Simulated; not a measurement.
# Zn: a two-dimensional strain map, part 2 of 3

Aim: for Zn, map the energy over biaxial and axial strain.

DFT PBE, scalar-relativistic, plane waves, PAW. The steps go on from the part before.

## 15. At p = -0.040, q = 0.000

Contents of input.yaml:

```yaml
crystal:
  lattice:
    - [2.5582061311, 0.0, 0.0]
    - [-1.2791030655, 2.2154714976, 0.0]
    - [0.0, 0.0, 4.9467]
  atoms:
    - { symbol: Zn, position: [0.3333333333, 0.6666666667, 0.25] }
    - { symbol: Zn, position: [0.6666666667, 0.3333333333, 0.75] }
basis:
  ecutwfc: 420
kpoints:
  mp_grid: { grid: [24, 24, 10] }
hamiltonian:
  xc: pbe
scf:
  occupations: { method: gaussian, width: 0.15 }
output:
  forces: true
  stress: true
  eigenvalues: true
  write_density: true
  write_potential: true
  elf: true
  volumetric_format: npy
```

Run with:

```bash
> dft run input.yaml --threads 1 --pin off --max-ram 2560MiB --backend cpu --events-out ev --progress --plain --runs-dir out
```

Standard output:

```text
Warning: RAYON_NUM_THREADS=1 ignored (pool sized by the plan → 1); use --threads N
Engine: dft, x86_64-unknown-linux-gnu
Pseudopotentials: kind: paw
Pseudopotential: Zn, paw, valence charge 12, recommended cutoff 420 eV (normal), Zn.paw
Functional definition: PBE
  parameter kappa = 0.804
  parameter beta = 0.06672455060314922
  exchange = pbe_x(kappa = kappa, mu = beta*pi^2/3)
  correlation = pbe_c(beta = beta)
Crystal: 2 atoms, lattice volume = 28.036 Å³
Basis set: ecut = 420 eV, 527 PW (Γ), exchange–correlation on 36×36×72 points (8 copies of the dense FFT grid, shifted against one another)
Bands: 16, of which v1, the nominal top of the filled ones, is band 12 counted from 1 (11 counted from 0)
Symmetry: 24 space group operations
Space group: P63/mmc (ITA 194), of the structure as read, at distance tolerance 3.0e-5 Å
k-points: 366 of 5760
Non-local potential: Zn, projectors of the file, l = 0: 2, l = 1: 2, l = 2: 3, l = 3: 1
PAW form: soft (Blöchl's): semilocal exchange-correlation on the pseudo side does not see the compensation charge
PAW one-centre angular grid: Zn, 590 points (default); XC on 64 Gauss nodes
Initial density: superposition of atomic densities (neutral atoms: chi_scale 0, normalization atom), corrected by the library's trained network
Initial wavefunctions: pseudopotential atomic-orbital guess
Functional: x = pbe(κ = 0.804, μ = 0.2195149727645171), c = pbe(β = 0.06672455060314922)
SCF iter   1: F=—  HF=-6638.003013 eV  |F-HF|=—  |Δ(HF+E_count)|=         —  Δρ=1.12e-3  dr2=2.71e-4  ethr=1.77e-3  ⟨swp⟩=4.9  Hψ=28444  notcnv=0
preconditioner: auto → none  [metal: Δε(μ)=0.028 eV  Ē_g=13.720 eV  σ=0.150 eV  W_gap=0.10  n_scr=4 (ndim 8)  ℏωp=34.4 eV  f_vac=0.000  D(μ)=0.29/eV (n_scr^D=2)  sad-step TF]
SCF iter   2: F=—  HF=-6638.003505 eV  |F-HF|=—  |Δ(HF+E_count)|=   4.92e-4  Δρ=7.17e-4  dr2=1.24e-4  ethr=1.13e-6  ⟨swp⟩=2.1  Hψ=13038  notcnv=0
SCF iter   3: F=—  HF=-6638.003552 eV  |F-HF|=—  |Δ(HF+E_count)|=   4.76e-5  Δρ=7.68e-4  dr2=8.63e-5  ethr=5.18e-7  ⟨swp⟩=2.0  Hψ=10240  notcnv=0
SCF iter   4: F=—  HF=-6638.003501 eV  |F-HF|=—  |Δ(HF+E_count)|=   5.10e-5  Δρ=1.17e-4  dr2=1.87e-6  ethr=3.60e-7  ⟨swp⟩=2.0  Hψ=9599  notcnv=0
SCF iter   5: F=—  HF=-6638.003502 eV  |F-HF|=—  |Δ(HF+E_count)|=   4.75e-7  Δρ=6.55e-5  dr2=6.67e-7  ethr=7.80e-9  ⟨swp⟩=2.0  Hψ=10198  notcnv=0
SCF iter   6: F=-6638.003502 eV  HF=-6638.003502 eV  |F-HF|=9.05e-8  |Δ(HF+E_count)|=   2.18e-7  Δρ=2.25e-5  dr2=7.78e-8  ethr=4.17e-10  ⟨swp⟩=6.2  Hψ=38891  notcnv=0
the search or the solves at the SCF's close seem to have found levels that the self-consistency loop had missed (the run counts 3). By its estimate they hold under 1e-12 electrons; where the run keeps them, the occupations were computed again with them
SCF 1 converged in 6 iterations: F = -6638.003502 eV  dr2 = 7.78e-8
SCF converged after 6 iterations
Free energy (F): -6638.003502 eV
Harris-Foulkes:  -6638.003502 eV  (|F-HF|=9.05e-8)
Internal energy: -6638.000222 eV  (E = F + TS)
E sigma→0 (E₀):  -6638.001862 eV
Entropy (-TS):   -0.003280 eV (-1.640 meV/atom)
Fermi energy:    12.195308 eV
--- Per-component energies (eV) ---
  E_band       = 122.333878
  E_kinetic    = 263.918627
  E_local      = -2975.847718  (includes V_loc(G=0)·N_el)
  E_nonlocal   = 1219.310145
  E_hartree    = 1250.987501
  E_xc         = -276.976344
  E_vxc        = -107.307830  (∫ρ·V_xc dr)
  E_paw        = -3647.478868  (= ΣΔE_a)
  E_vpaw       = -779.730771  (= ΣTr[D̂ρ^β])
  E_aug_tail   = -0.000758  (compensation charges beyond the density's cutoff)
  E_ewald      = -2471.912806
  E_smearing   = -0.003280  (= −TS)
  E_closure    = 0.000000  (closes the sum)
  Σ components = -6638.003502   (vs F -6638.003502, Δ=0.00e0)
--- Forces (eV/Å), atoms counted from 1 ---
  atom   1  Zn     0.00000000    -0.00000000     0.00000000
  atom   2  Zn    -0.00000000     0.00000000     0.00000000
  max |Σ_I F_I| component: 0.00e0 eV/Å
--- Stress (GPa, compression-positive) ---
       10.091669      -0.000000       0.000000
        0.000000      10.091669       0.000000
        0.000000       0.000000       5.009983
  P = ⅓ Tr σ = 8.3978 GPa (83.978 kbar)
--- Band table (eV; the first three rows and the last of 366) ---
  k-point 0: bands = ["1.2364", "3.2295", "4.0942", "4.4196", "4.4196", "4.4679", "4.4679", "4.9221", "4.9221", "5.1195", "5.1195", "8.0742", "8.8907", "25.1828", "29.1194", "31.6602"]
  k-point 1: bands = ["1.2961", "3.2166", "4.0966", "4.4194", "4.4194", "4.4656", "4.4656", "4.9283", "4.9283", "5.1158", "5.1158", "7.2177", "9.8846", "24.1272", "30.2367", "31.7215"]
  k-point 2: bands = ["1.4724", "3.1705", "4.1071", "4.4192", "4.4192", "4.4592", "4.4592", "4.9459", "4.9459", "5.1048", "5.1048", "6.2044", "11.3178", "22.2259", "31.9033", "31.9033"]
  k-point 365: bands = ["4.1442", "4.1442", "4.2308", "4.2308", "4.4192", "4.4192", "4.6340", "4.6340", "5.0864", "5.0864", "13.4657", "13.4657", "14.2840", "14.2840", "15.0867", "15.0867"]
```

Run time: 6 s. Hardware: 1 thread of Oxide Virtual Turin-like (Zen 5), shared host; peak memory 0.46 GiB.

Density in a lattice plane of the grid's cell (edges 2.56 and 4.95 Å, at 0.333 of the third edge), which holds Zn.

Values in e/Å³, 12 rows by 6 columns:
```
 0.21  0.17  0.21  0.43  0.64  0.42
 0.42  0.25  0.45  2.50  7.85  2.34
 0.61  0.31  0.67  8.34 35.33  7.49
 0.42  0.25  0.45  2.58  8.20  2.41
 0.21  0.17  0.22  0.44  0.65  0.44
 0.15  0.15  0.16  0.18  0.19  0.18
 0.21  0.25  0.22  0.18  0.17  0.18
 0.42  0.62  0.45  0.26  0.23  0.26
 0.59  1.00  0.66  0.32  0.26  0.31
 0.42  0.61  0.45  0.26  0.23  0.26
 0.21  0.24  0.21  0.18  0.18  0.18
 0.15  0.15  0.15  0.17  0.20  0.17
```
Columns run along the first of these edges and rows up along the second, over one cell in 6 and 12 even steps from the bottom left corner. Atoms in the plane (fractional): Zn at (0.67, 0.75).

ELF in the same plane.

Values, 12 rows by 6 columns:
```
0.22 0.30 0.23 0.19 0.19 0.19
0.22 0.33 0.22 0.09 0.02 0.09
0.21 0.32 0.21 0.02 0.00 0.02
0.22 0.33 0.22 0.09 0.02 0.09
0.22 0.30 0.23 0.19 0.18 0.19
0.23 0.23 0.23 0.22 0.21 0.22
0.22 0.20 0.23 0.31 0.35 0.31
0.22 0.20 0.22 0.32 0.44 0.32
0.21 0.17 0.21 0.31 0.45 0.30
0.22 0.20 0.22 0.32 0.44 0.32
0.22 0.20 0.23 0.31 0.35 0.31
0.23 0.23 0.23 0.22 0.20 0.22
```
Columns run along the first of these edges and rows up along the second, over one cell in 6 and 12 even steps from the bottom left corner. Atoms in the plane (fractional): Zn at (0.67, 0.75).

Both are smooth fields of the valence electrons: close to the nuclei they are not physical.

The highest ELF values outside the cores: 0.46 between the atoms, 1.4 Å from Zn.

## 16. Point p = -0.040, q = 0.080

input.yaml: that of step 15 with these lines changed.

```diff
@@ -4,3 +4,3 @@
     - [-1.2791030655, 2.2154714976, 0.0]
-    - [0.0, 0.0, 4.9467]
+    - [0.0, 0.0, 5.342436]
   atoms:
@@ -20,5 +20 @@
   eigenvalues: true
-  write_density: true
-  write_potential: true
-  elf: true
-  volumetric_format: npy
```

Run with:

```bash
> dft run input.yaml --threads 1 --pin off --max-ram 2560MiB --backend cpu --events-out ev --progress --plain --runs-dir out
```

Standard output (excerpt; [...] marks lines left out):

```text
[...]
SCF converged after 7 iterations
Free energy (F): -6638.026431 eV
[...]
E sigma→0 (E₀):  -6638.023522 eV
Entropy (-TS):   -0.005818 eV (-2.909 meV/atom)
Fermi energy:    10.978511 eV
[...]
--- Forces (eV/Å), atoms counted from 1 ---
  atom   1  Zn     0.00000000    -0.00000000     0.00000000
  atom   2  Zn    -0.00000000    -0.00000000    -0.00000000
[...]
--- Stress (GPa, compression-positive) ---
        5.697365      -0.000000       0.000000
       -0.000000       5.697365       0.000000
        0.000000       0.000000      -0.232435
  P = ⅓ Tr σ = 3.7208 GPa (37.208 kbar)
--- Band table (eV; the first three rows and the last of 366) ---
  k-point 0: bands = ["0.5994", "2.1484", "3.0021", "3.3430", "3.3430", "3.3701", "3.3701", "3.8820", "3.8820", "3.9933", "3.9933", "6.8369", "7.0118", "21.0463", "25.1305", "31.0403"]
[...]
```

It took 6.6 s on 1 thread of Oxide Virtual Turin-like (Zen 5), shared host; peak memory 0.47 GiB.

## 17. p = 0.000, q = -0.040

input.yaml: that of step 16 with these lines changed.

```diff
@@ -2,5 +2,5 @@
   lattice:
-    - [2.5582061311, 0.0, 0.0]
-    - [-1.2791030655, 2.2154714976, 0.0]
-    - [0.0, 0.0, 5.342436]
+    - [2.6647980532, 0.0, 0.0]
+    - [-1.3323990266, 2.30778281, 0.0]
+    - [0.0, 0.0, 4.748832]
   atoms:
```

Run with:

```bash
> dft run input.yaml --threads 1 --pin off --max-ram 2560MiB --backend cpu --events-out ev --progress --plain --runs-dir out
```

Standard output (excerpt; [...] marks lines left out):

```text
Warning: RAYON_NUM_THREADS=1 ignored (pool sized by the plan → 1); use --threads N
[...]
Pseudopotentials: kind: paw
Pseudopotential: Zn, paw, valence charge 12, recommended cutoff 420 eV (normal), Zn.paw
Functional definition: PBE
[...]
Crystal: 2 atoms, lattice volume = 29.204 Å³
Basis set: ecut = 420 eV, 561 PW (Γ), exchange–correlation on 36×36×64 points (8 copies of the dense FFT grid, shifted against one another)
[...]
  atom   2  Zn     0.00000000    -0.00000000     0.00000000
[...]
--- Stress (GPa, compression-positive) ---
        1.971624       0.000000       0.000000
       -0.000000       1.971624       0.000000
        0.000000       0.000000       2.632309
  P = ⅓ Tr σ = 2.1919 GPa (21.919 kbar)
--- Band table (eV; the first three rows and the last of 366) ---
  k-point 0: bands = ["0.9502", "2.9836", "3.7413", "3.9333", "3.9333", "3.9991", "3.9991", "4.2835", "4.2835", "4.5561", "4.5561", "8.0315", "9.1677", "27.0077", "28.7054", "28.7054"]
[...]
```

Wall time 4.1 s (1 thread of Oxide Virtual Turin-like (Zen 5), shared host); peak memory 0.47 GiB.

## 18. Point p = 0.000, q = 0.040

input.yaml: that of step 17 with these lines changed.

```diff
@@ -4,3 +4,3 @@
     - [-1.3323990266, 2.30778281, 0.0]
-    - [0.0, 0.0, 4.748832]
+    - [0.0, 0.0, 5.144568]
   atoms:
@@ -20 +20,5 @@
   eigenvalues: true
+  write_density: true
+  write_potential: true
+  elf: true
+  volumetric_format: npy
```

Run with:

```bash
> dft run input.yaml --threads 1 --pin off --max-ram 2560MiB --backend cpu --events-out ev --progress --plain --runs-dir out
```

Standard output (excerpt; [...] marks lines left out):

```text
[...]
SCF converged after 6 iterations
Free energy (F): -6638.059289 eV
[...]
E sigma→0 (E₀):  -6638.057500 eV
Entropy (-TS):   -0.003578 eV (-1.789 meV/atom)
Fermi energy:    10.399475 eV
[...]
--- Forces (eV/Å), atoms counted from 1 ---
  atom   1  Zn     0.00000000     0.00000000     0.00000000
  atom   2  Zn     0.00000000    -0.00000000     0.00000000
[...]
--- Stress (GPa, compression-positive) ---
       -2.424161      -0.000000       0.000000
        0.000000      -2.424161       0.000000
        0.000000       0.000000      -1.729145
  P = ⅓ Tr σ = -2.1925 GPa (-21.925 kbar)
--- Band table (eV; the first three rows and the last of 366) ---
  k-point 0: bands = ["0.3544", "1.9577", "2.6260", "2.8818", "2.8818", "2.9198", "2.9198", "3.2785", "3.2785", "3.4373", "3.4373", "6.8658", "6.9774", "22.4223", "26.1377", "28.1018"]
[...]
```

It took 6 s on 1 thread of Oxide Virtual Turin-like (Zen 5), shared host; peak memory 0.46 GiB.

Density in a lattice plane of the grid's cell (edges 2.66 and 5.14 Å, at 0.333 of the third edge), which holds Zn.

Ten even steps from ' ' (0.12 e/Å³) to '@' (34.65 e/Å³):
```
                        
                        
                ..      
            ..--++--..  
            ..**@@**::  
            ..--++--..  
                ..      
                        
                        
                        
                        
                        
                        
                        
                        
                        
                        
                        
                        
                        
```
Columns run along the first of these edges and rows up along the second, over one cell in 12 and 20 even steps from the bottom left corner. Atoms in the plane (fractional): Zn at (0.67, 0.75).

ELF in the same plane.

Values, 12 rows by 6 columns:
```
0.22 0.28 0.22 0.19 0.18 0.19
0.21 0.32 0.21 0.10 0.02 0.10
0.21 0.32 0.21 0.02 0.00 0.03
0.21 0.32 0.21 0.10 0.02 0.10
0.22 0.28 0.22 0.19 0.18 0.19
0.22 0.21 0.22 0.21 0.20 0.21
0.22 0.19 0.22 0.30 0.33 0.30
0.21 0.20 0.21 0.31 0.42 0.31
0.21 0.18 0.21 0.30 0.44 0.30
0.21 0.20 0.21 0.31 0.42 0.31
0.22 0.19 0.22 0.30 0.33 0.30
0.22 0.21 0.22 0.21 0.20 0.21
```
Columns run along the first of these edges and rows up along the second, over one cell in 6 and 12 even steps from the bottom left corner. Atoms in the plane (fractional): Zn at (0.67, 0.75).

Both are smooth fields of the valence electrons: close to the nuclei they are not physical.

## 19. Point p = 0.040, q = -0.080

input.yaml: that of step 18 with these lines changed.

```diff
@@ -2,5 +2,5 @@
   lattice:
-    - [2.6647980532, 0.0, 0.0]
-    - [-1.3323990266, 2.30778281, 0.0]
-    - [0.0, 0.0, 5.144568]
+    - [2.7713899753, 0.0, 0.0]
+    - [-1.3856949877, 2.4000941224, 0.0]
+    - [0.0, 0.0, 4.550964]
   atoms:
@@ -20,5 +20 @@
   eigenvalues: true
-  write_density: true
-  write_potential: true
-  elf: true
-  volumetric_format: npy
```

Run with:

```bash
> dft run input.yaml --threads 1 --pin off --max-ram 2560MiB --backend cpu --events-out ev --progress --plain --runs-dir out
```

Standard output (excerpt; [...] marks lines left out):

```text
Warning: RAYON_NUM_THREADS=1 ignored (pool sized by the plan → 1); use --threads N
[...]
Pseudopotentials: kind: paw
Pseudopotential: Zn, paw, valence charge 12, recommended cutoff 420 eV (normal), Zn.paw
Functional definition: PBE
[...]
Crystal: 2 atoms, lattice volume = 30.271 Å³
Basis set: ecut = 420 eV, 591 PW (Γ), exchange–correlation on 40×40×64 points (8 copies of the dense FFT grid, shifted against one another)
[...]
  atom   2  Zn     0.00000000     0.00000000    -0.00000000
[...]
--- Stress (GPa, compression-positive) ---
       -1.622457       0.000000      -0.000000
        0.000000      -1.622457       0.000000
       -0.000000       0.000000       0.304778
  P = ⅓ Tr σ = -0.9800 GPa (-9.800 kbar)
--- Band table (eV; the first three rows and the last of 366) ---
  k-point 0: bands = ["0.6966", "2.7121", "3.4454", "3.4974", "3.4974", "3.5829", "3.5829", "3.7184", "3.7184", "4.0788", "4.0788", "8.1242", "9.6222", "26.1106", "26.1106", "28.0261"]
[...]
```

Wall time 3.9 s (1 thread of Oxide Virtual Turin-like (Zen 5), shared host); peak memory 0.47 GiB.

## 20. p = 0.040, q = 0.000

input.yaml: that of step 19 with these lines changed.

```diff
@@ -4,3 +4,3 @@
     - [-1.3856949877, 2.4000941224, 0.0]
-    - [0.0, 0.0, 4.550964]
+    - [0.0, 0.0, 4.9467]
   atoms:
```

Run with:

```bash
> dft run input.yaml --threads 1 --pin off --max-ram 2560MiB --backend cpu --events-out ev --progress --plain --runs-dir out
```

Standard output (excerpt; [...] marks lines left out):

```text
[...]
SCF converged after 6 iterations
Free energy (F): -6638.001558 eV
[...]
E sigma→0 (E₀):  -6637.998050 eV
Entropy (-TS):   -0.007017 eV (-3.508 meV/atom)
Fermi energy:    9.963972 eV
[...]
--- Forces (eV/Å), atoms counted from 1 ---
  atom   1  Zn    -0.00000000     0.00000000    -0.00000000
  atom   2  Zn     0.00000000    -0.00000000     0.00000000
[...]
--- Stress (GPa, compression-positive) ---
       -5.909548      -0.000000      -0.000000
       -0.000000      -5.909548      -0.000000
       -0.000000      -0.000000      -3.666648
  P = ⅓ Tr σ = -5.1619 GPa (-51.619 kbar)
--- Band table (eV; the first three rows and the last of 366) ---
  k-point 0: bands = ["0.1264", "1.7337", "2.3083", "2.4648", "2.4648", "2.5158", "2.5158", "2.7444", "2.7444", "2.9615", "2.9615", "6.8297", "7.2725", "24.0280", "25.5194", "25.5194"]
[...]
```

Run time: 4.4 s. Hardware: 1 thread of Oxide Virtual Turin-like (Zen 5), shared host; peak memory 0.48 GiB.

## 21. At p = 0.040, q = 0.080

input.yaml: that of step 20 with these lines changed.

```diff
@@ -4,3 +4,3 @@
     - [-1.3856949877, 2.4000941224, 0.0]
-    - [0.0, 0.0, 4.9467]
+    - [0.0, 0.0, 5.342436]
   atoms:
```

Run with:

```bash
> dft run input.yaml --threads 1 --pin off --max-ram 2560MiB --backend cpu --events-out ev --progress --plain --runs-dir out
```

Standard output (excerpt; [...] marks lines left out):

```text
[...]
SCF converged after 6 iterations
Free energy (F): -6637.933217 eV
[...]
E sigma→0 (E₀):  -6637.930607 eV
Entropy (-TS):   -0.005221 eV (-2.610 meV/atom)
Fermi energy:    8.852544 eV
[...]
--- Forces (eV/Å), atoms counted from 1 ---
  atom   1  Zn     0.00000000    -0.00000000     0.00000000
  atom   2  Zn    -0.00000000     0.00000000    -0.00000000
[...]
--- Stress (GPa, compression-positive) ---
       -8.477021       0.000000       0.000000
        0.000000      -8.477021       0.000000
        0.000000       0.000000      -5.107389
  P = ⅓ Tr σ = -7.3538 GPa (-73.538 kbar)
--- Band table (eV; the first three rows and the last of 366) ---
  k-point 0: bands = ["-0.3791", "0.8395", "1.3468", "1.5468", "1.5468", "1.5766", "1.5766", "1.8607", "1.8607", "1.9889", "1.9889", "5.3724", "5.8433", "20.0048", "23.5549", "25.0008"]
[...]
```

Run time: 6.9 s. Hardware: 1 thread of Oxide Virtual Turin-like (Zen 5), shared host; peak memory 0.47 GiB.

(Continued in part 3 of 3.)
